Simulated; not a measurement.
# GeO2 (triplet): one geometry, many settings at a displaced geometry (v2)

Aim: run GeO2 (triplet) at one geometry under a spread of methods and options, and see what each costs and gives.

Computed with an electronic-structure code, Gaussian basis. Level: the settings change from run to run.

37 further runs of the same task are left out: 15 for a known fault of the program, 6 that didn't finish, 16 set aside as unsound or not needed.

**1. The system**

The geometry is a PBE0/def2-TZVP stationary point (not a proven minimum) with its atoms shifted at random (size 0.100 Å). No spin-orbit coupling is included. The filled d shell of Ge may be among the frozen orbitals whatever the setting's name suggests; the logs give the count.

3 atoms, charge 0, spin multiplicity 3.

Atoms are counted from 1 here; the program's logs count them from 0.

Bond lengths: Ge1–O2 1.861 Å, O2–O3 1.357 Å. Angles: Ge1–O2–O3 110.5°.

**2. NEVPT4(SD)(2,4)/STO-3G**

File in.yaml:

```yaml
crystal:
  periodic: [false, false, false]
  atoms:
    - {symbol: Ge, position_ang: [0.038704, -0.043289, 0.668042]}
    - {symbol: O, position_ang: [-0.126171, 0.605741, -1.068000]}
    - {symbol: O, position_ang: [-0.049550, -0.409200, -1.965024]}
basis:
  gaussian: {orbitals: STO-3G}
magnetization: {spin_polarized: false, initial_magnetization: 2}
correlation: {method: fic_nevpt4_sd, electrons: outside_noble_gas, active_space: {window: {electrons: 2, orbitals: 4}, states: [{multiplicity: 3, weights: [1, 1, 1, 1]}], root: 2}}
accuracy: high
scf: {lower_state_search: off}
```

Run with:

```console
$ dft run in.yaml --threads 1 --pin off --events-out ev --progress --plain --max-ram 2393MiB
```

Log:

```text
Functional definition: HF
  name "HF"
  cite "Fock, Z. Phys. 61, 126 (1930) doi:10.1007/BF01340294"
  parent pbe
  exchange = exact_x
  correlation = 0
these checks for a lower state are left out or cut short: stability, starts, cluster_reference, orbital_swaps, neighbouring_geometries, increment
401 factors; integrals over basis functions are off by at most 5.1e-9 eV
mean field evaluation 1: about -59844.7436 eV, gradient 1.4e1 eV
mean field evaluation 2: about -59844.8929 eV, gradient 1.4e1 eV
mean field evaluation 4: about -59846.6457 eV, gradient 3.6e0 eV
mean field evaluation 8: about -59846.8992 eV, gradient 2.2e-1 eV
mean field -59846.89991677 eV, -2199.3330062555 hartree, gradient 3.0e-8 eV, S^2 2.000000; 0 other end points of the search recorded, 0 dependent functions left out
reference -59846.89991677 eV, -2199.3330062555 hartree; 25, 23 occupied and 3, 5 virtual orbitals, 401 factors
state -59846.31215766 eV, -2199.3114065067 hartree
state -59846.10012267 eV, -2199.3036143645 hartree
state -59839.79952833 eV, -2199.0720717934 hartree
state -59839.15006808 eV, -2199.0482045692 hartree
state -59846.31215766 eV, -2199.3114065067 hartree; corrected -59849.89975584 eV, -2199.4432483081 hartree
state -59846.10012267 eV, -2199.3036143645 hartree; corrected -59849.42868772 eV, -2199.4259368738 hartree
state -59839.79952833 eV, -2199.0720717934 hartree; corrected -59843.94677895 eV, -2199.2244804424 hartree
state -59839.15006808 eV, -2199.0482045692 hartree; corrected -59847.23445522 eV, -2199.3453003169 hartree
Total energy: -59843.94677895 eV, -2199.2244804424 hartree
Checks for a lower state left out: stability, starts, cluster_reference, orbital_swaps, neighbouring_geometries, increment
```

Run time: 0.81 s. Hardware: 1 thread of Arm Neoverse V1, shared host.

From the report: 8 determinants; active occupations (of the averaged states) 0.75, 0.50, 0.50, 0.25.

**3. HF/STO-3G**

File in.yaml:

```yaml
crystal:
  periodic: [false, false, false]
  atoms:
    - {symbol: Ge, position_ang: [0.038704, -0.043289, 0.668042]}
    - {symbol: O, position_ang: [-0.126171, 0.605741, -1.068000]}
    - {symbol: O, position_ang: [-0.049550, -0.409200, -1.965024]}
basis:
  gaussian: {orbitals: STO-3G}
magnetization: {spin_polarized: true, initial_magnetization: 2}
hamiltonian: {xc: hf}
scf: {lower_state_search: light}
output: {orbitals: {seedname: orbitals}}
```

Same command.

Log:

```text
Functional definition: HF
  name "HF"
  cite "Fock, Z. Phys. 61, 126 (1930) doi:10.1007/BF01340294"
  parent pbe
  exchange = exact_x
  correlation = 0
323 factors; integrals over basis functions are off by at most 3.5e-5 eV
mean field evaluation 1: about -59844.6820 eV, gradient 1.2e1 eV
mean field evaluation 2: about -59844.8058 eV, gradient 1.2e1 eV
mean field evaluation 4: about -59846.5723 eV, gradient 2.9e0 eV
mean field evaluation 8: about -59846.9659 eV, gradient 2.3e-1 eV
mean field evaluation 16: about -59846.9645 eV, gradient 1.8e-5 eV
mean field evaluation 32: about -59846.8588 eV, gradient 1.4e-1 eV
mean field evaluation 64: about -59846.8577 eV, gradient 3.0e-1 eV
mean field evaluation 96: about -59845.7996 eV, gradient 5.0e0 eV
mean field evaluation 128: about -59846.9645 eV, gradient 3.9e-6 eV
mean field -59846.96453685 eV, -2199.3353809997 hartree, gradient 3.9e-6 eV, S^2 2.015075; 4 other end points of the search recorded, 0 dependent functions left out
reference -59846.96453685 eV, -2199.3353809997 hartree; 25, 23 occupied and 3, 5 virtual orbitals, 323 factors
Total energy: -59846.96453685 eV, -2199.3353809997 hartree
```

It took 0.81 s on 1 thread of Arm Neoverse V1, shared host.

From the report: ⟨S²⟩ of the determinant 2.015 (pure triplet: 2.00).

**4. HF/6-31G**

in.yaml: that of step 3 with these lines changed.

```diff
@@ -7,6 +7,7 @@
 basis:
-  gaussian: {orbitals: STO-3G}
+  gaussian: {orbitals: 6-31G}
 magnetization: {spin_polarized: true, initial_magnetization: 2}
 hamiltonian: {xc: hf}
-scf: {lower_state_search: light}
-output: {orbitals: {seedname: orbitals}}
+accuracy: high
+scf: {lower_state_search: off}
+output: {forces: true, orbitals: {seedname: orbitals}}
```

Same command.

Log, cut to the lines that bear on the results:

```text
Functional definition: HF
  name "HF"
  cite "Fock, Z. Phys. 61, 126 (1930) doi:10.1007/BF01340294"
  parent pbe
[...]
782 factors; integrals over basis functions are off by at most 4.0e-9 eV
[...]
mean field -60533.49332220 eV, -2224.5648485156 hartree, gradient 2.2e-8 eV, S^2 2.020507; 0 other end points of the search recorded, 0 dependent functions left out
[...]
reference -60533.49332220 eV, -2224.5648485156 hartree; 25, 23 occupied and 22, 24 virtual orbitals, 782 factors
Total energy: -60533.49332220 eV, -2224.5648485156 hartree
Atom 0 at     0.038704    -0.043289     0.668042 Å, force    -0.012881     0.249828     0.339983 eV/Å
Atom 1 at    -0.126171     0.605741    -1.068000 Å, force    -0.034291     0.803500     1.235707 eV/Å
Atom 2 at    -0.049550    -0.409200    -1.965024 Å, force     0.047172    -1.053329    -1.575690 eV/Å
Dipole moment:     0.053052    -0.173713     0.642512 e Å
Checks for a lower state left out: stability, starts, cluster_reference, orbital_swaps, neighbouring_geometries, increment
```

Run time: 1.5 s. Hardware: 1 thread of Arm Neoverse V1, shared host.

From the report: ⟨S²⟩ of the determinant 2.021 (pure triplet: 2.00).

**5. MP2 on UHF/cc-pVDZ**

File in.yaml:

```yaml
crystal:
  periodic: [false, false, false]
  atoms:
    - {symbol: Ge, position_ang: [0.038704, -0.043289, 0.668042]}
    - {symbol: O, position_ang: [-0.126171, 0.605741, -1.068000]}
    - {symbol: O, position_ang: [-0.049550, -0.409200, -1.965024]}
basis:
  gaussian: {orbitals: cc-pVDZ}
magnetization: {spin_polarized: true, initial_magnetization: 2}
correlation: {method: mp2, electrons: outside_noble_gas}
```

Launched as before.

Log, cut to the lines that bear on the results:

```text
Functional definition: HF
  name "HF"
  cite "Fock, Z. Phys. 61, 126 (1930) doi:10.1007/BF01340294"
  parent pbe
[...]
591 factors; integrals over basis functions are off by at most 8.6e-4 eV
[...]
mean field -60543.39030442 eV, -2224.9285559035 hartree, gradient 2.6e-6 eV, S^2 2.027908; 17 other end points of the search recorded, 0 dependent functions left out
16 core orbitals not correlated: weight in the atoms' cores, before any rotation towards them, 0.992 or more for the frozen orbitals, at most 0.009 for the correlated occupied ones
reference -60543.39030442 eV, -2224.9285559035 hartree; 9, 7 occupied and 30, 32 virtual orbitals, 591 factors
second order -10.62760365 eV of doubles, -0.00000000 eV of singles
Total energy: -60554.01790807 eV, -2225.3191131341 hartree
```

Wall time 8.5 s (1 thread of Arm Neoverse V1, shared host).

From the report: ⟨S²⟩ of the determinant 2.028 (pure triplet: 2.00).

**6. NEVPT4(SD)(14,8)/STO-3G**

File in.yaml:

```yaml
crystal:
  periodic: [false, false, false]
  atoms:
    - {symbol: Ge, position_ang: [0.038704, -0.043289, 0.668042]}
    - {symbol: O, position_ang: [-0.126171, 0.605741, -1.068000]}
    - {symbol: O, position_ang: [-0.049550, -0.409200, -1.965024]}
basis:
  gaussian: {orbitals: STO-3G}
magnetization: {spin_polarized: false, initial_magnetization: 2}
hamiltonian: {pseudopotentials: {relativity: none}}
correlation: {method: fic_nevpt4_sd, electrons: outside_noble_gas, active_space: {window: {electrons: 14, orbitals: 8}, states: [{multiplicity: 3, weights: [0.5, 1, 0.5, 1]}], root: 1}}
```

The command is unchanged.

Log, cut to the lines that bear on the results:

```text
Functional definition: HF
  name "HF"
  cite "Fock, Z. Phys. 61, 126 (1930) doi:10.1007/BF01340294"
  parent pbe
[...]
393 factors; integrals over basis functions are off by at most 6.8e-8 eV
[...]
mean field -59846.89991672 eV, -2199.3330062537 hartree, gradient 3.6e-6 eV, S^2 2.000000; 17 other end points of the search recorded, 0 dependent functions left out
reference -59846.89991672 eV, -2199.3330062537 hartree; 25, 23 occupied and 3, 5 virtual orbitals, 393 factors
state -59846.85435504 eV, -2199.3313318930 hartree
state -59846.72437046 eV, -2199.3265550478 hartree
state -59841.82894756 eV, -2199.1466515742 hartree
state -59840.81154642 eV, -2199.1092627722 hartree
state -59846.85435504 eV, -2199.3313318930 hartree; corrected -59849.75234321 eV, -2199.4378309939 hartree
state -59846.72437046 eV, -2199.3265550478 hartree; corrected -59849.61542204 eV, -2199.4327992336 hartree
state -59841.82894756 eV, -2199.1466515742 hartree; corrected -59845.77329405 eV, -2199.2916036344 hartree
state -59840.81154642 eV, -2199.1092627722 hartree; corrected -59843.64002083 eV, -2199.2132072895 hartree
Total energy: -59849.61542204 eV, -2199.4327992336 hartree
```

Wall time 7 s (1 thread of Arm Neoverse V1, shared host).


**7. CASSCF(6,4)/cc-pVDZ**

File in.yaml:

```yaml
crystal:
  periodic: [false, false, false]
  atoms:
    - {symbol: Ge, position_ang: [0.038704, -0.043289, 0.668042]}
    - {symbol: O, position_ang: [-0.126171, 0.605741, -1.068000]}
    - {symbol: O, position_ang: [-0.049550, -0.409200, -1.965024]}
basis:
  gaussian: {orbitals: cc-pVDZ}
magnetization: {spin_polarized: false, initial_magnetization: 2}
correlation: {active_space: {window: {electrons: 6, orbitals: 4}}}
```

Launched as before.

Log, cut to the lines that bear on the results:

```text
Functional definition: HF
  name "HF"
  cite "Fock, Z. Phys. 61, 126 (1930) doi:10.1007/BF01340294"
  parent pbe
[...]
591 factors; integrals over basis functions are off by at most 8.6e-4 eV
[...]
mean field -60543.13055747 eV, -2224.9190103791 hartree, gradient 6.4e-6 eV, S^2 2.000000; 16 other end points of the search recorded, 0 dependent functions left out
reference -60543.13055747 eV, -2224.9190103791 hartree; 25, 23 occupied and 30, 32 virtual orbitals, 591 factors
state -60543.14147005 eV, -2224.9194114090 hartree
Total energy: -60543.14147005 eV, -2224.9194114090 hartree
```

Wall time 23 s (1 thread of Arm Neoverse V1, shared host).

From the report: 16 determinants; active occupations 2.00, 2.00, 1.00, 1.00.

**8. BCCD on ROHF/cc-pVDZ**

in.yaml: that of step 7 with these lines changed.

```diff
@@ -9,2 +9,3 @@
 magnetization: {spin_polarized: false, initial_magnetization: 2}
-correlation: {active_space: {window: {electrons: 6, orbitals: 4}}}
+correlation: {method: bccd, electrons: outside_noble_gas}
+accuracy: high
```

Same command.

Log, cut to the lines that bear on the results:

```text
Functional definition: HF
  name "HF"
  cite "Fock, Z. Phys. 61, 126 (1930) doi:10.1007/BF01340294"
  parent pbe
[...]
1096 factors; integrals over basis functions are off by at most 4.4e-9 eV
[...]
mean field -60543.13080515 eV, -2224.9190194811 hartree, gradient 8.2e-8 eV, S^2 2.000000; 16 other end points of the search recorded, 0 dependent functions left out
[...]
determinant -60543.13080515 eV, -2224.9190194811 hartree, with singles and doubles -60554.75267027 eV, -2225.3461151470 hartree
determinant -60542.92240809 eV, -2224.9113610306 hartree, with singles and doubles -60554.49514166 eV, -2225.3366511448 hartree
determinant -60542.84342679 eV, -2224.9084585214 hartree, with singles and doubles -60554.45419689 eV, -2225.3351464525 hartree
determinant -60542.52268185 eV, -2224.8966713623 hartree, with singles and doubles -60553.99555947 eV, -2225.3182918382 hartree
determinant -60543.13080515 eV, -2224.9190194811 hartree, with singles and doubles -60554.75822932 eV, -2225.3463194382 hartree
determinant -60542.92240809 eV, -2224.9113610306 hartree, with singles and doubles -60554.50264272 eV, -2225.3369268038 hartree
determinant -60542.84342679 eV, -2224.9084585214 hartree, with singles and doubles -60554.46043065 eV, -2225.3353755390 hartree
16 core orbitals not correlated: weight in the atoms' cores, before any rotation towards them, 0.993 or more for the frozen orbitals, at most 0.009 for the correlated occupied ones
reference -60543.13080515 eV, -2224.9190194811 hartree; 9, 7 occupied and 30, 32 virtual orbitals, 1096 factors
second order -10.76408808 eV of doubles, -0.15558310 eV of singles
cycle   1  -11.54267438 eV  change    8.5e-2 eV  update   2.6e-2
[...]
cycle  26  -11.56894329 eV  change  -6.6e-11 eV  update   1.6e-9
Total energy: -60554.69974844 eV, -2225.3441703054 hartree
```

It took 31 s on 1 thread of Arm Neoverse V1, shared host.

From the report: correlation -11.5689 eV; largest double amplitude 0.06.

**9. HF/cc-pVDZ**

in.yaml: that of step 8 with these lines changed.

```diff
@@ -8,4 +8,5 @@
   gaussian: {orbitals: cc-pVDZ}
-magnetization: {spin_polarized: false, initial_magnetization: 2}
-correlation: {method: bccd, electrons: outside_noble_gas}
-accuracy: high
+magnetization: {spin_polarized: true, initial_magnetization: 2}
+hamiltonian: {xc: hf}
+scf: {lower_state_search: light}
+output: {orbitals: {seedname: orbitals}}
```

Same command.

Log, cut to the lines that bear on the results:

```text
Functional definition: HF
  name "HF"
  cite "Fock, Z. Phys. 61, 126 (1930) doi:10.1007/BF01340294"
  parent pbe
[...]
591 factors; integrals over basis functions are off by at most 8.6e-4 eV
[...]
mean field -60543.39030442 eV, -2224.9285559035 hartree, gradient 1.0e-6 eV, S^2 2.027908; 4 other end points of the search recorded, 0 dependent functions left out
reference -60543.39030442 eV, -2224.9285559035 hartree; 25, 23 occupied and 30, 32 virtual orbitals, 591 factors
Total energy: -60543.39030442 eV, -2224.9285559035 hartree
```

Wall time 3.9 s (1 thread of Arm Neoverse V1, shared host).

From the report: ⟨S²⟩ of the determinant 2.028 (pure triplet: 2.00).

**10. BCCD on ROHF/cc-pVDZ**

File in.yaml:

```yaml
crystal:
  periodic: [false, false, false]
  atoms:
    - {symbol: Ge, position_ang: [0.038704, -0.043289, 0.668042]}
    - {symbol: O, position_ang: [-0.126171, 0.605741, -1.068000]}
    - {symbol: O, position_ang: [-0.049550, -0.409200, -1.965024]}
basis:
  gaussian: {orbitals: cc-pVDZ}
magnetization: {spin_polarized: false, initial_magnetization: 2}
correlation: {method: bccd, electrons: outside_noble_gas}
scf: {lower_state_search: full}
output: {forces: true}
```

Same command.

Log, cut to the lines that bear on the results:

```text
Functional definition: HF
  name "HF"
  cite "Fock, Z. Phys. 61, 126 (1930) doi:10.1007/BF01340294"
  parent pbe
[...]
591 factors; integrals over basis functions are off by at most 8.6e-4 eV
[...]
mean field -60543.13055747 eV, -2224.9190103791 hartree, gradient 6.0e-6 eV, S^2 2.000000; 21 other end points of the search recorded, 0 dependent functions left out
[...]
determinant -60543.13055747 eV, -2224.9190103791 hartree, with singles and doubles -60554.75241040 eV, -2225.3461055968 hartree
determinant -60542.92216463 eV, -2224.9113520834 hartree, with singles and doubles -60554.49488564 eV, -2225.3366417365 hartree
determinant -60542.84317334 eV, -2224.9084492073 hartree, with singles and doubles -60554.45393182 eV, -2225.3351367113 hartree
determinant -60542.52242868 eV, -2224.8966620584 hartree, with singles and doubles -60553.99529258 eV, -2225.3182820302 hartree
[...]
determinant -60542.84317334 eV, -2224.9084492073 hartree, with singles and doubles -60554.46016554 eV, -2225.3353657964 hartree
16 core orbitals not correlated: weight in the atoms' cores, before any rotation towards them, 0.993 or more for the frozen orbitals, at most 0.009 for the correlated occupied ones
reference -60543.13055747 eV, -2224.9190103791 hartree; 9, 7 occupied and 30, 32 virtual orbitals, 591 factors
second order -10.76405699 eV of doubles, -0.15558331 eV of singles
cycle   1  -11.54266230 eV  change    8.5e-2 eV  update   2.6e-2
[...]
cycle  18  -11.56893193 eV  change    8.9e-8 eV  update   9.3e-8
[...]
Total energy: -60554.69948939 eV, -2225.3441607857 hartree
Atom 0 at     0.038704    -0.043289     0.668042 Å, force     0.023141    -0.092435     0.240457 eV/Å
Atom 1 at    -0.126171     0.605741    -1.068000 Å, force    -0.016920     0.007150    -0.320172 eV/Å
Atom 2 at    -0.049550    -0.409200    -1.965024 Å, force    -0.006221     0.085285     0.079716 eV/Å
Dipole moment:     0.034782    -0.069914     0.526275 e Å
```

Run time: 30 s. Hardware: 1 thread of Arm Neoverse V1, shared host.

From the report: correlation -11.5689 eV; largest double amplitude 0.06.

**11. All runs side by side**

Where basis and cores are those of an earlier UCCSDT(Q)/cc-pVDZ run (-60555.2012 eV), and the state is the same kind, the miss against it is given.

| level | correlated | functions | energy (eV) | from UCCSDT(Q) (meV) | time |
| --- | --- | --- | --- | --- | --- |
| NEVPT4(SD)(2,4)/STO-3G (excited root 2 of an average) | outside noble gas | 28 | -59843.9468 |  | 0.81 s |
| HF/STO-3G |  | 28 | -59846.9645 |  | 0.81 s |
| HF/6-31G |  | 47 | -60533.4933 |  | 1.5 s |
| MP2 on UHF/cc-pVDZ | outside noble gas | 55 | -60554.0179 | 1183.3 | 8.5 s |
| NEVPT4(SD)(14,8)/STO-3G (excited root 1 of an average) | outside noble gas | 28 | -59849.6154 |  | 7 s |
| CASSCF(6,4)/cc-pVDZ |  | 55 | -60543.1415 | 12059.7 | 23 s |
| BCCD on ROHF/cc-pVDZ | outside noble gas | 55 | -60554.6997 | 501.5 | 31 s |
| HF/cc-pVDZ |  | 55 | -60543.3903 | 11810.9 | 3.9 s |
| BCCD on ROHF/cc-pVDZ | outside noble gas | 55 | -60554.6995 | 501.7 | 30 s |

**12. Results**

| quantity | value |
| --- | --- |
| runs | 9 |
| quickest | NEVPT4(SD)(2,4)/STO-3G (excited root 2 of an average), 0.81 s |
| slowest | BCCD on ROHF/cc-pVDZ, 31 s |

What this shows: Total energies in different bases, with other cores or another treatment of relativity can't be set against each other. BCCD on ROHF/cc-pVDZ took 38 times as long as NEVPT4(SD)(2,4)/STO-3G (excited root 2 of an average); the jobs differ in more than the method. Among the correlated runs with a miss given, it spans +501 to +1183 meV. Hartree-Fock, CASSCF and CASCI lack dynamic correlation by design.
